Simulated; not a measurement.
**CH5FINOZr: a spread of methods and bases**

How do the results and run time of CH5FINOZr respond when the settings are drawn wide?

Method: the settings change from run to run; program: unnamed code, Gaussian basis.

## (1) The relaxed structure

The geometry comes from an earlier relaxation with PBE0-D4 in a triple-zeta def2 set; it is a stationary point, not always the lowest conformer. Zr, I take a core potential in def2 sets; no spin-orbit term is included.

11 atoms, charge 0, spin multiplicity 1.

Atoms are counted from 1 here; the program's logs count them from 0.

Bond lengths: C1–O2 1.395 Å, C1–H7 1.093 Å, C1–H8 1.093 Å, C1–H9 1.094 Å, O2–Zr3 1.888 Å, Zr3–N4 2.013 Å, Zr3–F5 1.910 Å, Zr3–I6 2.757 Å, N4–H10 1.012 Å, N4–H11 1.011 Å. Angles: O2–C1–H7 110.4°, O2–C1–H8 110.0°, O2–C1–H9 109.9°, H7–C1–H8 108.9°, H7–C1–H9 108.7°, H8–C1–H9 108.8°, C1–O2–Zr3 171.9°, O2–Zr3–N4 106.3°, O2–Zr3–F5 113.8°, O2–Zr3–I6 108.5°, N4–Zr3–F5 108.7°, N4–Zr3–I6 110.0°, F5–Zr3–I6 109.5°, Zr3–N4–H10 124.6°, Zr3–N4–H11 126.5°, H10–N4–H11 108.9°.

## (2) r2SCAN/def2-SVP

This run has multiplicity 3, atoms shaken by 0.08 Å, D3(BJ) dispersion.

The input, in.yaml:

```yaml
crystal:
  periodic: [false, false, false]
  atoms:
    - {symbol: C, position_ang: [-0.387783, -1.386400, -1.753762]}
    - {symbol: O, position_ang: [-0.007444, -0.292726, -0.613309]}
    - {symbol: Zr, position_ang: [0.099828, 1.021135, 0.297492]}
    - {symbol: N, position_ang: [0.678621, 0.229228, 2.215876]}
    - {symbol: F, position_ang: [1.537230, 2.366517, 0.108371]}
    - {symbol: I, position_ang: [-2.294095, 2.447568, 0.711966]}
    - {symbol: H, position_ang: [0.395839, -1.150265, -2.701716]}
    - {symbol: H, position_ang: [-1.144851, -1.350083, -2.171996]}
    - {symbol: H, position_ang: [-0.100081, -2.248394, -1.582052]}
    - {symbol: H, position_ang: [1.036155, 0.843652, 2.998469]}
    - {symbol: H, position_ang: [0.353684, -0.659478, 2.484339]}
basis:
  gaussian: {orbitals: def2-SVP}
magnetization: {spin_polarized: true, initial_magnetization: 2}
hamiltonian: {xc: {name: r2SCAN}, dispersion: d3bj}
output: {forces: true}
```

Launch:

```
> dft run in.yaml --threads 2 --pin off --events-out ev --progress --plain --max-ram 32768MiB --backend cpu
```

The program printed:

```text
Warning: the engine holds no damping parameters fitted to this dispersion correction and functional, so the run takes those fitted to r2scan beside the three-body term, which d3bj leaves out (hamiltonian.dispersion, under Limitations)
Functional definition: r2SCAN
  name "r2SCAN"
  cite "Furness, Kaplan, Ning, Perdew & Sun, J. Phys. Chem. Lett. 11, 8208 (2020) doi:10.1021/acs.jpclett.0c02405"
  cite "Furness, Kaplan, Ning, Perdew & Sun, J. Phys. Chem. Lett. 11, 9248 (2020) doi:10.1021/acs.jpclett.0c03077"
  parent r2scan
  parameter k0 = 0.174
  parameter k1 = 0.065
  parameter a1 = 4.9479
  exchange = r2scan_x(k0 = k0, k1 = k1, a1 = a1)
  correlation = r2scan_c
1505 factors; their error is unknown
mean field evaluation 1: about -16720.8412 eV, gradient 7.2e1 eV
mean field evaluation 2: about -16496.6533 eV, gradient 2.2e2 eV
mean field evaluation 4: about -16732.0688 eV, gradient 4.8e1 eV
mean field evaluation 8: about -16744.9979 eV, gradient 6.4e0 eV
mean field evaluation 16: about -16745.2702 eV, gradient 1.0e-1 eV
mean field evaluation 32: about -16745.2247 eV, gradient 1.8e-4 eV
mean field evaluation 64: about -16741.2097 eV, gradient 1.5e1 eV
mean field evaluation 96: about -16744.5763 eV, gradient 3.5e0 eV
mean field evaluation 128: about -16745.1393 eV, gradient 1.2e0 eV
mean field -16745.22466055 eV, -615.3756559544 hartree, gradient 8.5e-6 eV, S^2 2.008256; 10 other end points of the search recorded, 0 dependent functions left out
the calculation of the forces begins
reference -16745.22470700 eV, -615.3756576614 hartree; 37, 35 occupied and 101, 103 virtual orbitals, 1505 factors
Total energy: -16745.30069354 eV, -615.3784501152 hartree
Atom 0 at    -0.387783    -1.386400    -1.753762 Å, force    15.022628     9.077532     1.836946 eV/Å
Atom 1 at    -0.007444    -0.292726    -0.613309 Å, force    -2.664517   -15.090362   -10.150458 eV/Å
Atom 2 at     0.099828     1.021135     0.297492 Å, force     0.765223    13.457288     7.217000 eV/Å
Atom 3 at     0.678621     0.229228     2.215876 Å, force     1.427948     2.292806     1.017707 eV/Å
Atom 4 at     1.537230     2.366517     0.108371 Å, force     0.361777     0.327542     0.341068 eV/Å
Atom 5 at    -2.294095     2.447568     0.711966 Å, force    -0.388276     0.223653     0.009768 eV/Å
Atom 6 at     0.395839    -1.150265    -2.701716 Å, force    -1.755942    -0.131504     2.392781 eV/Å
Atom 7 at    -1.144851    -1.350083    -2.171996 Å, force   -14.879551     1.654061    -6.407368 eV/Å
Atom 8 at    -0.100081    -2.248394    -1.582052 Å, force     2.873636    -8.981857     3.329574 eV/Å
Atom 9 at     1.036155     0.843652     2.998469 Å, force    -0.330845    -1.193088    -0.700954 eV/Å
Atom 10 at     0.353684    -0.659478     2.484339 Å, force    -0.432081    -1.636071     1.113936 eV/Å
Dipole moment:     0.190723    -1.061643     0.166097 e Å
```

Run time: 68 s. Hardware: 2 threads, shared host.

Largest force 18.381 eV/Å, dipole 5.24 D, ⟨S²⟩ 2.008.

## (3) PBE0/def2-SVP

The input, in.yaml:

```yaml
crystal:
  periodic: [false, false, false]
  atoms:
    - {symbol: C, position_ang: [-0.286821, -1.245269, -1.805888]}
    - {symbol: O, position_ang: [-0.078278, -0.334201, -0.770932]}
    - {symbol: Zr, position_ang: [0.111881, 1.083761, 0.461303]}
    - {symbol: N, position_ang: [0.612724, 0.242221, 2.220474]}
    - {symbol: F, position_ang: [1.460932, 2.346534, -0.020759]}
    - {symbol: I, position_ang: [-2.314345, 2.373339, 0.691897]}
    - {symbol: H, position_ang: [0.340542, -0.995363, -2.665917]}
    - {symbol: H, position_ang: [-1.335424, -1.227122, -2.115394]}
    - {symbol: H, position_ang: [-0.036309, -2.255276, -1.469708]}
    - {symbol: H, position_ang: [1.026302, 0.740102, 2.998440]}
    - {symbol: H, position_ang: [0.498806, -0.728724, 2.476475]}
basis:
  gaussian: {orbitals: def2-SVP}
hamiltonian: {xc: {name: PBE0}}
output: {forces: true}
```

Launched as before.

The program printed:

```text
Functional definition: PBE0
  name "PBE0"
  cite "Adamo & Barone, J. Chem. Phys. 110, 6158 (1999) doi:10.1063/1.478522"
  cite "Perdew, Burke & Ernzerhof, Phys. Rev. Lett. 77, 3865 (1996) doi:10.1103/PhysRevLett.77.3865"
  parent pbe
  parameter a = 0.25
  parameter kappa = 0.804
  parameter beta = 0.06672455060314922
  exchange = (1 - a)*pbe_x(kappa = kappa, mu = beta*pi^2/3) + a*exact_x
  correlation = pbe_c(beta = beta)
1466 factors; integrals over basis functions are off by at most 1.3e-3 eV
mean field evaluation 1: about -16735.1038 eV, gradient 7.8e1 eV
mean field evaluation 2: about -16679.5635 eV, gradient 1.8e2 eV
mean field evaluation 4: about -16746.7737 eV, gradient 1.1e1 eV
mean field evaluation 8: about -16747.2648 eV, gradient 1.3e0 eV
mean field evaluation 16: about -16747.2702 eV, gradient 5.3e-4 eV
mean field -16747.27017872 eV, -615.4508273604 hartree, gradient 9.2e-6 eV, S^2 0.000000; 0 other end points of the search recorded, 0 dependent functions left out
the calculation of the forces begins
reference -16747.27023778 eV, -615.4508295309 hartree; 36, 36 occupied and 102, 102 virtual orbitals, 1466 factors
Total energy: -16747.27023778 eV, -615.4508295309 hartree
Atom 0 at    -0.286821    -1.245269    -1.805888 Å, force     0.082917     0.304032     0.359394 eV/Å
Atom 1 at    -0.078278    -0.334201    -0.770932 Å, force    -0.046257    -0.166655    -0.163910 eV/Å
Atom 2 at     0.111881     1.083761     0.461303 Å, force     0.051684     0.056263     0.112417 eV/Å
Atom 3 at     0.612724     0.242221     2.220474 Å, force    -0.111560     0.177532    -0.372745 eV/Å
Atom 4 at     1.460932     2.346534    -0.020759 Å, force     0.033589     0.040955     0.000200 eV/Å
Atom 5 at    -2.314345     2.373339     0.691897 Å, force    -0.055560     0.033160     0.009615 eV/Å
Atom 6 at     0.340542    -0.995363    -2.665917 Å, force     0.161815     0.042222    -0.255840 eV/Å
Atom 7 at    -1.335424    -1.227122    -2.115394 Å, force    -0.283267    -0.023575    -0.110283 eV/Å
Atom 8 at    -0.036309    -2.255276    -1.469708 Å, force     0.058296    -0.290987     0.058157 eV/Å
Atom 9 at     1.026302     0.740102     2.998440 Å, force     0.139962     0.143470     0.256580 eV/Å
Atom 10 at     0.498806    -0.728724     2.476475 Å, force    -0.031621    -0.316418     0.106415 eV/Å
Dipole moment:     0.296461    -0.796366     0.014613 e Å
```

Run time: 7 s. Hardware: 2 threads, shared host.

Largest force 0.478 eV/Å, dipole 4.08 D.

## (4) MP2/def2-TZVP

Edit in.yaml of step 3 so:

```diff
@@ -15,4 +15,5 @@
 basis:
-  gaussian: {orbitals: def2-SVP}
-hamiltonian: {xc: {name: PBE0}}
+  gaussian: {orbitals: def2-TZVP}
+hamiltonian: {xc: {name: HF}}
+correlation: {method: mp2}
 output: {forces: true}
```

Launched as before.

The program printed:

```text
Functional definition: HF
  name "HF"
  cite "Fock, Z. Phys. 61, 126 (1930) doi:10.1007/BF01340294"
  parent pbe
  exchange = exact_x
  correlation = 0
1901 factors; integrals over basis functions are off by at most 1.3e-3 eV
mean field evaluation 1: about -16676.0014 eV, gradient 6.2e1 eV
mean field evaluation 2: about -16676.1773 eV, gradient 6.2e1 eV
mean field evaluation 4: about -16683.3482 eV, gradient 4.6e0 eV
mean field evaluation 8: about -16683.4347 eV, gradient 4.5e-1 eV
mean field evaluation 16: about -16683.4357 eV, gradient 1.4e-6 eV
mean field -16683.43572989 eV, -613.1049546344 hartree, gradient 1.4e-6 eV, S^2 0.000000; 0 other end points of the search recorded, 0 dependent functions left out
8 core orbitals not correlated: weight in the atoms' cores, before any rotation towards them, 1.000 or more for the frozen orbitals, at most 0.000 for the correlated occupied ones
reference -16683.43572989 eV, -613.1049546344 hartree; 28, 28 occupied and 208, 208 virtual orbitals, 1901 factors
second order -45.55472790 eV of doubles, -0.00000000 eV of singles
the calculation of the forces begins
Total energy: -16728.99045779 eV, -614.7790600066 hartree
Atom 0 at    -0.286821    -1.245269    -1.805888 Å, force    -0.091035    -0.455629    -0.481469 eV/Å
Atom 1 at    -0.078278    -0.334201    -0.770932 Å, force     0.065454     0.286604     0.309288 eV/Å
Atom 2 at     0.111881     1.083761     0.461303 Å, force    -0.285720     0.073593     0.001618 eV/Å
Atom 3 at     0.612724     0.242221     2.220474 Å, force     0.008184    -0.007903    -0.019778 eV/Å
Atom 4 at     1.460932     2.346534    -0.020759 Å, force     0.146635     0.127942    -0.048683 eV/Å
Atom 5 at    -2.314345     2.373339     0.691897 Å, force     0.086780    -0.040351    -0.017076 eV/Å
Atom 6 at     0.340542    -0.995363    -2.665917 Å, force    -0.033781     0.001177     0.068793 eV/Å
Atom 7 at    -1.335424    -1.227122    -2.115394 Å, force     0.063518     0.015960     0.035358 eV/Å
Atom 8 at    -0.036309    -2.255276    -1.469708 Å, force    -0.011042     0.072218    -0.007505 eV/Å
Atom 9 at     1.026302     0.740102     2.998440 Å, force     0.061950     0.069343     0.116616 eV/Å
Atom 10 at     0.498806    -0.728724     2.476475 Å, force    -0.010943    -0.142953     0.042837 eV/Å
Dipole moment:     0.278666    -0.793163    -0.020267 e Å
```

Run time: 33 s. Hardware: 2 threads, shared host; peak memory 0.86 GiB.

Largest force 0.669 eV/Å, dipole 4.04 D.

## (5) wB97M-V/x2c-TZVPPall

Edit in.yaml of step 4 so:

```diff
@@ -15,5 +15,3 @@
 basis:
-  gaussian: {orbitals: def2-TZVP}
-hamiltonian: {xc: {name: HF}}
-correlation: {method: mp2}
-output: {forces: true}
+  gaussian: {orbitals: x2c-TZVPPall}
+hamiltonian: {xc: {name: wB97M-V}}
```

Launch:

```
> dft run in.yaml --threads 2 --pin off --events-out ev --progress --plain --max-ram 32768MiB --backend cuda --devices 0, --max-vram 18GiB
```

The program printed:

```text
Functional definition: wB97M-V
  name "wB97M-V"
  cite "Mardirossian & Head-Gordon, J. Chem. Phys. 144, 214110 (2016) doi:10.1063/1.4952647"
  cite "Becke, J. Chem. Phys. 107, 8554 (1997) doi:10.1063/1.475007"
  cite "Vydrov & Van Voorhis, J. Chem. Phys. 133, 244103 (2010) doi:10.1063/1.3521275"
  # Of w^i u^j: cxij and so on, Table III.
  parameter omega = 0.3/bohr
  parameter cx = 0.15
  parameter cx01 = 1.007
  parameter cx10 = 0.259
  parameter css00 = 0.443
  parameter css04 = -1.437
  parameter css10 = -4.535
  parameter css20 = -3.390
  parameter css43 = 4.278
  parameter cos00 = 1.000
  parameter cos10 = 1.358
  parameter cos20 = 2.924
  parameter cos21 = -8.812
  parameter cos60 = -1.390
  parameter cos61 = 9.142
  parameter b = 6.0
  parameter c = 0.01
  gx(w, u) = 1 - cx + cx01*u + cx10*w
  gss(w, u) = css00 + css04*u^4 + css10*w + css20*w^2 + css43*w^4*u^3
  gos(w, u) = cos00 + cos10*w + (cos20 + cos21*u)*w^2 + (cos60 + cos61*u)*w^6
  exchange = spin_sum(e_x_unif_sr(omega)*gx(b97_w, b97_u_x)) + cx*exact_x_sr(omega) + exact_x_lr(omega)
  correlation = spin_sum(e_c_pw_mod_same_spin*gss(b97_w, b97_u_same))
      + integral(e_c_pw_mod_opposite_spin*gos(b97_w_opposite, b97_u_opposite)) + vv10(b, c)
2080 factors; their error is unknown
393 factors; integrals over basis functions are off by at most 2.7e-5 eV
mean field evaluation 1: about -298901.8010 eV, gradient 8.1e1 eV
mean field evaluation 2: about -298889.3727 eV, gradient 1.2e2 eV
mean field evaluation 4: about -298913.5120 eV, gradient 4.7e0 eV
mean field evaluation 8: about -298913.5606 eV, gradient 4.5e-1 eV
mean field evaluation 16: about -298913.8645 eV, gradient 4.5e-4 eV
mean field -298913.86446267 eV, -10984.8819079087 hartree, gradient 3.6e-5 eV, S^2 0.000000; 0 other end points of the search recorded, 0 dependent functions left out
reference -298913.86455290 eV, -10984.8819112247 hartree; 64, 64 occupied and 269, 269 virtual orbitals, 2080 factors
Total energy: -298913.86455290 eV, -10984.8819112247 hartree
Relativity: scalar
```

It took 8 s on 1 × H100 (card shared with other runs) with 2 threads, shared host; peak host memory 0.99 GiB.

(Continued in part 2 of 2.)

Hardware used for the timed runs behind this: 2 threads (processor not recorded), plus one NVIDIA H100 GPU for 2 of the runs. Some GPUs were shared with other jobs. The program was a development build.
